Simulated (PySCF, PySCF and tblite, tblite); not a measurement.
# C9H8O: conformers and averaged spectra, part 2 of 2

PySCF and tblite. Atoms count from 0. Earlier steps stand in the parts before.

## 8. Couplings, conformer 2: B3LYP/6-31G*+pcJ-1

The job: settings as JSON, then the geometry in Å.

```
{"job": {"xc": "B3LYP", "basis": {"default": "6-31G*", "H": "pcJ-1"}, "nuclei": ["H", "F", "P", "Si", "B"], "kind": "j"}, "charge": 0, "multiplicity": 1}
C      2.620498     0.443810    -0.473196
C      2.476898    -0.398084     0.540605
C      1.224759    -1.128965     0.842504
O      1.253078    -2.241781     1.328398
C     -0.056167    -0.458954     0.500102
C     -1.126460    -1.245558     0.078736
C     -2.337011    -0.662622    -0.243193
C     -2.498097     0.708736    -0.123937
C     -1.447101     1.494151     0.322025
C     -0.228163     0.917374     0.629029
H      3.569498     0.902626    -0.697571
H      1.802011     0.691072    -1.129844
H      3.321190    -0.681134     1.155339
H     -0.984670    -2.313268     0.001245
H     -3.158391    -1.276123    -0.582648
H     -3.445550     1.165010    -0.370707
H     -1.578866     2.560794     0.430736
H      0.583785     1.529234     0.993589
```

The log of the run:

```text
coarse grid: 15824 points
cycle   1  E = -422.8882025547  dE =  1.764e+00  |g| = 8.724e-01  |ddm| = 4.293e+00
cycle   2  E = -422.3008880531  dE =  5.873e-01  |g| = 1.875e+00  |ddm| = 2.789e+00
cycle   3  E = -423.0349044694  dE = -7.340e-01  |g| = 2.792e-01  |ddm| = 2.230e+00
cycle   4  E = -423.0539180196  dE = -1.901e-02  |g| = 8.615e-02  |ddm| = 3.758e-01
cycle   5  E = -423.0553680014  dE = -1.450e-03  |g| = 4.051e-02  |ddm| = 1.098e-01
cycle   6  E = -423.0557886085  dE = -4.206e-04  |g| = 1.013e-02  |ddm| = 4.477e-02
cycle   7  E = -423.0558146766  dE = -2.607e-05  |g| = 3.081e-03  |ddm| = 1.053e-02
cycle   8  E = -423.0558167816  dE = -2.105e-06  |g| = 1.012e-03  |ddm| = 3.559e-03
final grid: 155056 points
cycle   9  E = -422.9745240800  dE = -4.383e-05  |g| = 7.940e-03  |ddm| = 4.049e-02
cycle  10  E = -422.9745021178  dE =  2.196e-05  |g| = 1.271e-02  |ddm| = 1.864e-02
cycle  11  E = -422.9745386155  dE = -3.650e-05  |g| = 3.251e-03  |ddm| = 1.364e-02
cycle  12  E = -422.9745408156  dE = -2.200e-06  |g| = 3.527e-04  |ddm| = 3.046e-03
cycle  13  E = -422.9745408359  dE = -2.029e-08  |g| = 2.131e-04  |ddm| = 5.676e-04
cycle  14  E = -422.9745408482  dE = -1.229e-08  |g| = 5.815e-05  |ddm| = 2.793e-04
cycle  15  E = -422.9745408490  dE = -8.475e-10  |g| = 1.459e-05  |ddm| = 6.474e-05
converged SCF energy = -422.9745408490

Indirect spin-spin couplings (Hz)
  i      j    bonds     total        FC       PSO       DSO        SD
 10 H   11 H    2     -0.120     0.580     2.622    -3.322         -
 10 H   12 H    3     12.630    13.100     0.169    -0.639         -
 10 H   13 H    6     -0.342    -0.021     0.641    -0.962         -
 10 H   14 H    7     -0.268     0.014     0.558    -0.840         -
 10 H   15 H    8     -0.284    -0.035     0.501    -0.750         -
 10 H   16 H    7     -0.153     0.002     0.365    -0.519         -
 10 H   17 H    6      0.160     0.200     0.098    -0.138         -
 11 H   12 H    3     17.979    19.531     1.589    -3.141         -
 11 H   14 H    7     -0.182     0.003     0.295    -0.480         -
 11 H   15 H    8     -0.163    -0.002     0.250    -0.411         -
 11 H   17 H    6      1.100     0.558    -0.921     1.463         -
 12 H   13 H    5     -0.165     0.157     0.721    -1.043         -
 12 H   14 H    6     -0.270     0.055     0.664    -0.990         -
 12 H   15 H    7     -0.361    -0.039     0.633    -0.955         -
 12 H   16 H    6     -0.237     0.034     0.579    -0.851         -
 13 H   14 H    3      8.833     9.004     0.133    -0.305         -
 13 H   15 H    4      0.534     1.170     1.169    -1.806         -
 13 H   17 H    4      0.980     1.636     1.211    -1.867         -
 14 H   15 H    3      8.392     8.604     0.217    -0.430         -
 14 H   16 H    4      0.385     1.043     1.207    -1.866         -
 15 H   16 H    3      8.430     8.644     0.201    -0.415         -
 15 H   17 H    4      0.441     1.064     1.151    -1.775         -
 16 H   17 H    3      8.842     8.985     0.058    -0.200         -
```

Wall time 41 s (1 thread of Arm Neoverse V1, shared host); peak memory 1.1 GiB.

In short: HOMO -6.70 eV, LUMO -1.65 eV; dipole 3.22 D.

## 9. Boltzmann average: properties at mPW1PW91/pcSseg-1 in chloroform

The job: settings as JSON, then the geometry in Å.

```
{"job": {"study": "conf", "smiles": "C=CC(=O)c1ccccc1", "search": {"seed": 1782, "n_embed": 90, "ff_keep": 18, "window": 3.0, "nmax": 8, "temps": [220, 260, 298.15, 340, 380], "t_ref": 298.15, "order": 0.0005}, "level": {"nmr": {"xc": "mPW1PW91", "basis": "pcSseg-1", "solvent": "chloroform"}, "sp": {"xc": "PBE0", "basis": "def2-SVP", "solvent": "chloroform"}, "j": {"xc": "B3LYP", "basis": {"default": "6-31G*", "H": "pcJ-1"}, "nuclei": ["H", "F", "P", "Si", "B"]}}, "kind": "conf"}, "charge": 0, "multiplicity": 1}
C      3.520336    -0.551782     0.024304
C      2.230488    -0.615746    -0.280126
C      1.353651     0.571429    -0.141166
O      1.801242     1.688532     0.026359
C     -0.109186     0.329458    -0.247736
C     -0.702713    -0.858735     0.172398
C     -2.072013    -1.022927     0.070707
C     -2.859255    -0.013762    -0.460323
C     -2.277346     1.174598    -0.871849
C     -0.912049     1.349677    -0.755415
H      4.184956    -1.392946    -0.078720
H      3.941349     0.368858     0.396157
H      1.780732    -1.521125    -0.660214
H     -0.101416    -1.642894     0.608521
H     -2.528151    -1.942448     0.407113
H     -3.926972    -0.152046    -0.546295
H     -2.890519     1.965426    -1.277810
H     -0.441894     2.272752    -1.060406
```

The log of the run:

```text
conformer  sym    E(xTB)   E(DFT)   G(298.15 K)  weight  dipole/D
    1     C1      0.000    0.000    0.000   0.8763    3.411
    2     C1      0.157    1.051    1.160   0.1237    4.067

mean shielding (ppm) by class
class atoms           220 K      260 K   298.15 K      340 K      380 K
  0 C  0             43.345     43.289     43.235      43.18      43.13
  1 C  1             45.211     45.068     44.932     44.791     44.666
  2 C  2            -12.405     -12.62    -12.822    -13.033    -13.219
  3 O  3           -242.365   -243.529   -244.628    -245.77    -246.78
  4 C  4             41.016      41.08      41.14     41.203     41.258
  5 C  5,9           50.893     50.824     50.759     50.691     50.631
  6 C  6,8           51.723     51.734     51.744     51.755     51.765
  7 C  7              46.48     46.478     46.477     46.476     46.475
  8 H  10            25.166     25.159     25.152     25.145     25.139
  9 H  11             24.58     24.612     24.642     24.673     24.701
 10 H  12            24.314     24.333      24.35     24.369     24.385
 11 H  13,17         23.515     23.517     23.519     23.522     23.523
 12 H  14,16         23.805     23.805     23.806     23.806     23.806
 13 H  15            23.714     23.713     23.712     23.712     23.711
```

The search (ETKDG and KDG, MMFF94s, GFN2-xTB) embedded 90 structures, kept 2 distinct ones after the force field and 2 after xTB; 2 were carried on (window 3.0 kcal/mol at the search's own energies). Energies: PBE0/def2-SVP in chloroform with D3(BJ).

The conformers at 298 K:

```
no.  group  mirror pair  ΔE xTB  ΔE DFT    ΔG  weight (%)  μ (D)  C0–C1–C2–O3 (°)  O3–C2–C4–C5 (°)     A, B, C (GHz)
  1     C1          yes    0.00    0.00  0.00        87.6   3.41               13             -149  3.45, 0.86, 0.70
  2     C1          yes    0.16    1.05  1.16        12.4   4.07              147              -33  2.60, 1.04, 0.81
```

Energies in kcal/mol. ΔG holds xTB vibrations and rotation, symmetry numbers and mirror pairs.

Weights (%) by temperature:

| no. | 220 K | 260 K | 298 K | 340 K | 380 K |
| --- | --- | --- | --- | --- | --- |
| 1 | 93.4 | 90.4 | 87.6 | 84.7 | 82.1 |
| 2 | 6.6 | 9.6 | 12.4 | 15.3 | 17.9 |

How the weights hang on the way they are made:

```csv
scheme,1,2,mean μ (D)
DFT free energy,88,12,3.49
"DFT energy, symmetry counted",85,15,3.51
DFT energy alone,85,15,3.51
"xTB energy, symmetry counted",57,43,3.70
xTB free energy,61,39,3.67
lowest conformer only,100,0,3.41
equal weights,50,50,3.74
```

Shifts against references run at the same level (13C TMS 186.7, 1H TMS 31.75 ppm of shielding), by class of atoms, at 298 K:

```csv
atoms,environment,no. 1,no. 2,average,measured
C2,ketone carbonyl carbon,198.7,205.9,199.5,–
C4,substituted aromatic carbon,145.8,143.7,145.6,–
C0,β carbon of a C=C–C=O unit,143.3,145.2,143.5,–
C1,α carbon of a C=C–C=O unit,141.2,146.0,141.8,–
C7,aromatic CH,140.2,140.3,140.2,–
"C5, C9",aromatic CH,135.7,138.0,136.0,–
"C6, C8",aromatic CH,135.0,134.7,135.0,–
"H13, H17",hydrogen on an aromatic CH,8.24,8.16,8.23,–
H15,hydrogen on an aromatic CH,8.03,8.05,8.04,–
"H14, H16",hydrogen on an aromatic CH,7.94,7.93,7.94,–
H12,hydrogen on an α carbon of a C=C–C=O unit,7.48,6.84,7.40,7.20
H11,hydrogen on a β carbon of a C=C–C=O unit,7.24,6.17,7.11,6.52
H10,hydrogen on a β carbon of a C=C–C=O unit,6.57,6.80,6.59,5.81
O3,ketone oxygen,-239.8 (σ),-278.9 (σ),-244.6 (σ),–
```

Measured: solution, not stated per compound (mostly CDCl3 or CCl4); Pretsch, Buehlmann, Badertscher, Structure Determination of Organic Compounds, 4th ed. (2009).

Couplings (Hz, B3LYP/6-31G*+pcJ-1; one pair named for each class), from conformers that hold 100 % of the weight:

| pair | bonds | no. 1 | no. 2 | average |
| --- | --- | --- | --- | --- |
| H11–H12 | 3 | 16.9 | 18.0 | 17.0 |
| H10–H12 | 3 | 11.3 | 12.6 | 11.5 |
| H13–H14 | 3 | 8.9 | 8.8 | 8.9 |
| H14–H15 | 3 | 8.4 | 8.4 | 8.4 |
| H13–H17 | 4 | 1.1 | 1.0 | 1.0 |

Effective distances for nuclear Overhauser effects, ⟨r⁻⁶⟩^(−1/6) over all pairs of two classes (Å): H10···H11 1.84; H10···H12 2.47; H14···H15 2.47; H12···H13 2.60; H13···H14 2.76; H11···H12 3.06; H11···H13 3.87; H10···H13 4.56.

## 10. What came out

This closing draws on all 2 parts.

| quantity | value |
| --- | --- |
| conformers | 2; the first in weight is no. 1 (C1), 88 % at 298 K |
| root-mean-square dipole | 3.50 D |
| averaged 13C shifts (mPW1PW91/pcSseg-1 in chloroform) | 199.5, 145.6, 143.5, 141.8, 140.2, 136.0, 135.0 ppm |
| averaged 1H shifts (mPW1PW91/pcSseg-1 in chloroform) | 8.23, 8.04, 7.94, 7.40, 7.11, 6.59 ppm |

What this shows: Conformer 1 leads with 88 % at 298 K, and its share goes from 93 % at 220 K to 82 % at 380 K. Among conformers over 5 %, H11 differs by 1.07 ppm, while the average moves by 0.12 ppm from 220 to 380 K. Against 3 measured 1H shifts the average misses by 0.52 ppm, the leading conformer alone by 0.58 ppm. Vibration is missing from the shifts, so part of that gap is not the functional's.
